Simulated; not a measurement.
# H2Ga(BH4) (GaBH₆): a spread of methods and bases

How do the results and run time of H2Ga(BH4) (GaBH₆) respond when the settings are drawn wide?

Computed with an electronic-structure code, Gaussian basis. Level: the settings change from run to run.

## 1. The molecule

The geometry comes from an earlier relaxation with r2SCAN-D4 in a triple-zeta def2 set; it is a stationary point, not always the lowest conformer.

8 atoms, charge 0, spin multiplicity 1.

Atoms are counted from 1 here; the program's logs count them from 0.

Angles: B3–Ga1–H5 114.8°, B3–Ga1–H6 114.9°, H5–Ga1–H6 130.3°, Ga1–B3–H2 54.0°, Ga1–B3–H4 54.0°, Ga1–B3–H7 119.3°, Ga1–B3–H8 119.4°, H2–B3–H4 107.9°, H2–B3–H7 106.8°, H2–B3–H8 106.8°, H4–B3–H7 106.8°, H4–B3–H8 106.7°, H7–B3–H8 121.3°.

## 2. revPBE0/6-31G*

Set apart from the defaults: charge -1, multiplicity 2, atoms shaken by 0.15 Å, D3(BJ) dispersion, the search for lower states set to full.

in.yaml

```yaml
crystal:
  periodic: [false, false, false]
  atoms:
    - {symbol: Ga, position_ang: [-0.633155, 0.894350, 0.062943]}
    - {symbol: H, position_ang: [0.973779, 0.107843, 0.977114]}
    - {symbol: B, position_ang: [0.333446, -0.661091, -0.402131]}
    - {symbol: H, position_ang: [-0.518376, -0.477299, -1.028734]}
    - {symbol: H, position_ang: [-2.078295, 0.502218, 1.333653]}
    - {symbol: H, position_ang: [-0.533482, 2.219563, -0.367798]}
    - {symbol: H, position_ang: [0.377525, -1.945744, 0.057826]}
    - {symbol: H, position_ang: [1.627952, -0.732129, -1.201077]}
basis:
  gaussian: {orbitals: "6-31G*"}
total_charge: -1
magnetization: {spin_polarized: true, initial_magnetization: 1}
hamiltonian: {xc: {name: revPBE0}, dispersion: d3bj}
scf: {lower_state_search: full}
output: {forces: true}
```

Run with:

```sh
$ dft run in.yaml --threads 4 --pin off --events-out ev --progress --plain --max-ram 3916MiB
```

Log:

```text
Functional definition: revPBE0
  name "revPBE0"
  cite "Zhang & Yang, Phys. Rev. Lett. 80, 890 (1998) doi:10.1103/PhysRevLett.80.890"
  cite "Adamo & Barone, J. Chem. Phys. 110, 6158 (1999) doi:10.1063/1.478522"
  cite "Perdew, Burke & Ernzerhof, Phys. Rev. Lett. 77, 3865 (1996) doi:10.1103/PhysRevLett.77.3865"
  parameter a = 0.25
  parameter kappa = 1.245
  parameter beta = 0.06672455060314922
  exchange = (1 - a)*pbe_x(kappa = kappa, mu = beta*pi^2/3) + a*exact_x
  correlation = pbe_c(beta = beta)
642 factors; integrals over basis functions are off by at most 7.8e-4 eV
mean field evaluation 1: about -53134.4513 eV, gradient 1.9e1 eV
mean field evaluation 2: about -53134.5121 eV, gradient 1.9e1 eV
mean field evaluation 4: about -53135.5133 eV, gradient 1.1e0 eV
mean field evaluation 8: about -53135.5275 eV, gradient 9.7e-2 eV
mean field evaluation 16: about -53135.5284 eV, gradient 5.0e-3 eV
mean field evaluation 32: about -53135.5188 eV, gradient 8.9e-1 eV
mean field evaluation 64: about -53135.5284 eV, gradient 1.5e-5 eV
mean field -53135.52835633 eV, -1952.6946505406 hartree, gradient 2.8e-5 eV, S^2 0.753071; 4 other end points of the search recorded, 0 dependent functions left out
the calculation of the forces begins
reference -53135.52840658 eV, -1952.6946523870 hartree; 22, 21 occupied and 40, 41 virtual orbitals, 642 factors
Total energy: -53135.81465841 eV, -1952.7051719479 hartree
Atom 0 at    -0.633155     0.894350     0.062943 Å, force    -2.432392    -0.015155     5.474612 eV/Å
Atom 1 at     0.973779     0.107843     0.977114 Å, force    -1.445404     0.604516    -1.023872 eV/Å
Atom 2 at     0.333446    -0.661091    -0.402131 Å, force     8.254718    -6.556798     0.702232 eV/Å
Atom 3 at    -0.518376    -0.477299    -1.028734 Å, force    -3.038980    -0.959352    -3.802322 eV/Å
Atom 4 at    -2.078295     0.502218     1.333653 Å, force     1.416480     0.481852    -1.280848 eV/Å
Atom 5 at    -0.533482     2.219563    -0.367798 Å, force     0.372166     3.398669    -1.062387 eV/Å
Atom 6 at     0.377525    -1.945744     0.057826 Å, force    -0.574695     2.293454    -0.350988 eV/Å
Atom 7 at     1.627952    -0.732129    -1.201077 Å, force    -2.551893     0.752813     1.343573 eV/Å
Dipole moment:    -0.313652     0.425632    -0.383428 e Å
```

Run time: 2.4 s. Hardware: 4 threads of Arm Neoverse V2, shared host.

Largest force 10.565 eV/Å, ⟨S²⟩ 0.753.

## 3. rPW86-PBE/def2-SVP

Set apart from the defaults: charge +1, multiplicity 2, finite nuclei, D3(BJ) dispersion, relativity set to scalar.

in.yaml

```yaml
crystal:
  periodic: [false, false, false]
  atoms:
    - {symbol: Ga, position_ang: [-0.709164, 0.861122, 0.324474]}
    - {symbol: H, position_ang: [0.794819, 0.019193, 0.725948]}
    - {symbol: B, position_ang: [0.626305, -0.760598, -0.286535]}
    - {symbol: H, position_ang: [-0.466827, -0.414931, -0.876727]}
    - {symbol: H, position_ang: [-1.823144, 0.446371, 1.314193]}
    - {symbol: H, position_ang: [-0.387969, 2.238820, -0.301101]}
    - {symbol: H, position_ang: [0.450035, -1.858265, 0.149088]}
    - {symbol: H, position_ang: [1.515945, -0.531712, -1.049340]}
basis:
  gaussian: {orbitals: def2-SVP, nuclear_model: gaussian}
total_charge: 1
magnetization: {spin_polarized: true, initial_magnetization: 1}
hamiltonian: {xc: {name: rPW86-PBE}, dispersion: d3bj, pseudopotentials: {relativity: scalar}}
scf: {omitted_lower_state_checks: [starts]}
output: {forces: true}
```

Launched as before.

Log:

```text
Functional definition: rPW86-PBE
  name "rPW86-PBE"
  cite "Murray, Lee & Langreth, J. Chem. Theory Comput. 5, 2754 (2009) doi:10.1021/ct900365q"
  cite "Perdew, Burke & Ernzerhof, Phys. Rev. Lett. 77, 3865 (1996) doi:10.1103/PhysRevLett.77.3865"
  parent pbe
  exchange = rpw86_x
  correlation = pbe_c
these checks for a lower state are left out or cut short: starts
857 factors; their error is unknown
mean field evaluation 1: about -53555.7396 eV, gradient 4.2e1 eV
mean field evaluation 2: about -53473.1122 eV, gradient 9.8e1 eV
mean field evaluation 4: about -53562.2260 eV, gradient 1.9e1 eV
mean field evaluation 8: about -53566.8437 eV, gradient 1.3e-1 eV
mean field evaluation 16: about -53566.8180 eV, gradient 2.5e-3 eV
mean field -53566.81795718 eV, -1968.5442510330 hartree, gradient 1.8e-5 eV, S^2 0.755307; 0 other end points of the search recorded, 0 dependent functions left out
the calculation of the forces begins
reference -53566.81805795 eV, -1968.5442547363 hartree; 21, 20 occupied and 55, 56 virtual orbitals, 857 factors
Total energy: -53566.92745277 eV, -1968.5482749218 hartree
Relativity: scalar
Atom 0 at    -0.709164     0.861122     0.324474 Å, force     0.651898    -0.788727    -0.298245 eV/Å
Atom 1 at     0.794819     0.019193     0.725948 Å, force     0.264298    -0.044272     0.186636 eV/Å
Atom 2 at     0.626305    -0.760598    -0.286535 Å, force    -1.563410     1.901580     0.711206 eV/Å
Atom 3 at    -0.466827    -0.414931    -0.876727 Å, force    -0.088011    -0.168699    -0.264476 eV/Å
Atom 4 at    -1.823144     0.446371     1.314193 Å, force    -0.590551     0.031156     0.456575 eV/Å
Atom 5 at    -0.387969     2.238820    -0.301101 Å, force    -0.034347     0.726275    -0.169560 eV/Å
Atom 6 at     0.450035    -1.858265     0.149088 Å, force     0.305588    -1.294769     0.109989 eV/Å
Atom 7 at     1.515945    -0.531712    -1.049340 Å, force     1.054534    -0.362544    -0.732125 eV/Å
Dipole moment:     0.050858    -0.062000    -0.023323 e Å
Checks for a lower state left out: starts
```

Wall time 2.2 s (4 threads of Arm Neoverse V2, shared host).

Largest force 2.562 eV/Å, ⟨S²⟩ 0.755.

## 4. wB97X-V/6-31G

This run has atoms shaken by 0.08 Å.

in.yaml

```yaml
crystal:
  periodic: [false, false, false]
  atoms:
    - {symbol: Ga, position_ang: [-0.726646, 0.831509, 0.306474]}
    - {symbol: H, position_ang: [0.755254, -0.084244, 0.680063]}
    - {symbol: B, position_ang: [0.634179, -0.846424, -0.203929]}
    - {symbol: H, position_ang: [-0.479263, -0.442382, -0.883717]}
    - {symbol: H, position_ang: [-1.872535, 0.463620, 1.181856]}
    - {symbol: H, position_ang: [-0.281092, 2.220731, -0.184415]}
    - {symbol: H, position_ang: [0.333206, -1.802624, 0.107342]}
    - {symbol: H, position_ang: [1.425711, -0.616763, -1.004225]}
basis:
  gaussian: {orbitals: 6-31G}
hamiltonian: {xc: {name: wB97X-V}}
scf: {omitted_lower_state_checks: [starts]}
output: {forces: true}
```

Launched as before.

Log:

```text
Functional definition: wB97X-V
  name "wB97X-V"
  cite "Mardirossian & Head-Gordon, Phys. Chem. Chem. Phys. 16, 9904 (2014) doi:10.1039/C3CP54374A"
  cite "Becke, J. Chem. Phys. 107, 8554 (1997) doi:10.1063/1.475007"
  cite "Vydrov & Van Voorhis, J. Chem. Phys. 133, 244103 (2010) doi:10.1063/1.3521275"
  parameter omega = 0.3/bohr
  parameter cx = 0.167
  parameter cx1 = 0.603
  parameter cx2 = 1.194
  parameter css0 = 0.556
  parameter css1 = -0.257
  parameter cos0 = 1.219
  parameter cos1 = -1.850
  parameter b = 6.0
  parameter c = 0.01
  exchange = spin_sum(e_x_unif_sr(omega)*poly(b97_u_x, 1 - cx, cx1, cx2)) + cx*exact_x_sr(omega) + exact_x_lr(omega)
  correlation = spin_sum(e_c_pw_same_spin*poly(b97_u_same, css0, css1))
      + integral(e_c_pw_opposite_spin*poly(b97_u_opposite, cos0, cos1)) + vv10(b, c)
these checks for a lower state are left out or cut short: starts
568 factors; integrals over basis functions are off by at most 7.2e-4 eV
183 factors; integrals over basis functions are off by at most 3.7e-6 eV
mean field evaluation 1: about -53134.8582 eV, gradient 2.1e1 eV
mean field evaluation 2: about -53135.5760 eV, gradient 1.6e1 eV
mean field evaluation 4: about -53135.8764 eV, gradient 5.9e-1 eV
mean field evaluation 8: about -53135.9272 eV, gradient 1.8e-2 eV
mean field evaluation 16: about -53135.9272 eV, gradient 2.8e-5 eV
mean field -53135.92724031 eV, -1952.7093092562 hartree, gradient 2.8e-5 eV, S^2 0.000000; 0 other end points of the search recorded, 0 dependent functions left out
the calculation of the forces begins
reference -53135.92723792 eV, -1952.7093091686 hartree; 21, 21 occupied and 29, 29 virtual orbitals, 568 factors
Total energy: -53135.92723792 eV, -1952.7093091686 hartree
Atom 0 at    -0.726646     0.831509     0.306474 Å, force     0.449653     0.193107    -0.682524 eV/Å
Atom 1 at     0.755254    -0.084244     0.680063 Å, force     0.499165     1.082967     1.739202 eV/Å
Atom 2 at     0.634179    -0.846424    -0.203929 Å, force    -0.728580     3.678854    -2.912605 eV/Å
Atom 3 at    -0.479263    -0.442382    -0.883717 Å, force     0.287788     0.007274     0.251859 eV/Å
Atom 4 at    -1.872535     0.463620     1.181856 Å, force    -0.689662    -0.286472     0.649296 eV/Å
Atom 5 at    -0.281092     2.220731    -0.184415 Å, force     0.105827     0.059016    -0.067767 eV/Å
Atom 6 at     0.333206    -1.802624     0.107342 Å, force    -1.086929    -4.761588     1.693470 eV/Å
Atom 7 at     1.425711    -0.616763    -1.004225 Å, force     1.162737     0.026841    -0.670931 eV/Å
Dipole moment:    -0.218409     0.244259     0.115282 e Å
Checks for a lower state left out: starts
```

It took 2 s on 4 threads of Arm Neoverse V2, shared host.

Largest force 5.169 eV/Å, dipole 1.67 D.

## 5. CAM-B3LYP/6-31G*

This run has atoms shaken by 0.15 Å, density fitting with cc-pVTZ-jkfit, D3(BJ) with three-body dispersion.

in.yaml

```yaml
crystal:
  periodic: [false, false, false]
  atoms:
    - {symbol: Ga, position_ang: [-0.741302, 0.895215, 0.526300]}
    - {symbol: H, position_ang: [0.804148, 0.146311, 0.581809]}
    - {symbol: B, position_ang: [0.642752, -0.703628, -0.004127]}
    - {symbol: H, position_ang: [-0.320042, -0.270641, -1.050165]}
    - {symbol: H, position_ang: [-1.718732, 0.395130, 1.421635]}
    - {symbol: H, position_ang: [-0.655020, 2.363549, -0.263682]}
    - {symbol: H, position_ang: [0.505778, -1.719352, 0.253043]}
    - {symbol: H, position_ang: [1.393117, -0.103437, -1.192656]}
basis:
  gaussian: {orbitals: "6-31G*", fitting: {mean_field: cc-pVTZ-jkfit}}
hamiltonian: {xc: {name: CAM-B3LYP}, dispersion: d3bjatm}
scf: {omitted_lower_state_checks: [starts]}
```

The command is unchanged.

Log:

```text
Functional definition: CAM-B3LYP
  name "CAM-B3LYP"
  cite "Yanai, Tew & Handy, Chem. Phys. Lett. 393, 51 (2004) doi:10.1016/j.cplett.2004.06.011"
  cite "Iikura, Tsuneda, Yanai & Hirao, J. Chem. Phys. 115, 3540 (2001) doi:10.1063/1.1383587"
  cite "Becke, Phys. Rev. A 38, 3098 (1988) doi:10.1103/PhysRevA.38.3098"
  cite "Lee, Yang & Parr, Phys. Rev. B 37, 785 (1988) doi:10.1103/PhysRevB.37.785"
  cite "Vosko, Wilk & Nusair, Can. J. Phys. 58, 1200 (1980) doi:10.1139/p80-159"
  parameter alpha = 0.19
  parameter beta = 0.46
  parameter omega = 0.33/bohr
  parameter ac = 0.81
  # Exact exchange under (alpha + beta erf(omega r))/r, Becke's under what is left of 1/r.
  exchange = (1 - alpha - beta)*b88_x + beta*b88_x_sr(omega) + alpha*exact_x + beta*exact_x_lr(omega)
  correlation = (1 - ac)*vwn5_c + ac*lyp_c
these checks for a lower state are left out or cut short: starts
466 factors; integrals over basis functions are off by at most 1.7e-1 eV
466 factors; integrals over basis functions are off by at most 1.3e-5 eV
mean field evaluation 1: about -53141.9797 eV, gradient 2.6e1 eV
mean field evaluation 2: about -53142.3643 eV, gradient 2.7e1 eV
mean field evaluation 4: about -53143.3745 eV, gradient 7.7e-1 eV
mean field evaluation 8: about -53143.3796 eV, gradient 6.1e-3 eV
mean field -53143.37963456 eV, -1952.9831796938 hartree, gradient 6.0e-5 eV, S^2 0.000000; 0 other end points of the search recorded, 0 dependent functions left out
reference -53143.37975777 eV, -1952.9831842216 hartree; 21, 21 occupied and 41, 41 virtual orbitals, 466 factors
Total energy: -53143.47584226 eV, -1952.9867152612 hartree
Checks for a lower state left out: starts
```

Run time: 0.4 s. Hardware: 4 threads of Arm Neoverse V2, shared host.

## 6. All runs side by side

| level | charge | multiplicity | geometry | functions | energy (eV) | time |
| --- | --- | --- | --- | --- | --- | --- |
| revPBE0/6-31G* | -1 | 2 | shaken | 62 | -53135.815 | 2.4 s |
| rPW86-PBE/def2-SVP | 1 | 2 | relaxed | 76 | -53566.927 | 2.2 s |
| wB97X-V/6-31G | 0 | 1 | shaken | 50 | -53135.927 | 2 s |
| CAM-B3LYP/6-31G* | 0 | 1 | shaken | 62 | -53143.476 | 0.4 s |

## 7. Outcome

| quantity | value |
| --- | --- |
| runs | 4 |
| quickest | CAM-B3LYP/6-31G*, 0.4 s |
| slowest | revPBE0/6-31G*, 2.4 s |

**Reading.** The runs differ in state or geometry as well as level, so their energies can't be set against each other. revPBE0/6-31G* took 6 times as long as CAM-B3LYP/6-31G*. The jobs differ in tasks and options as well as level.
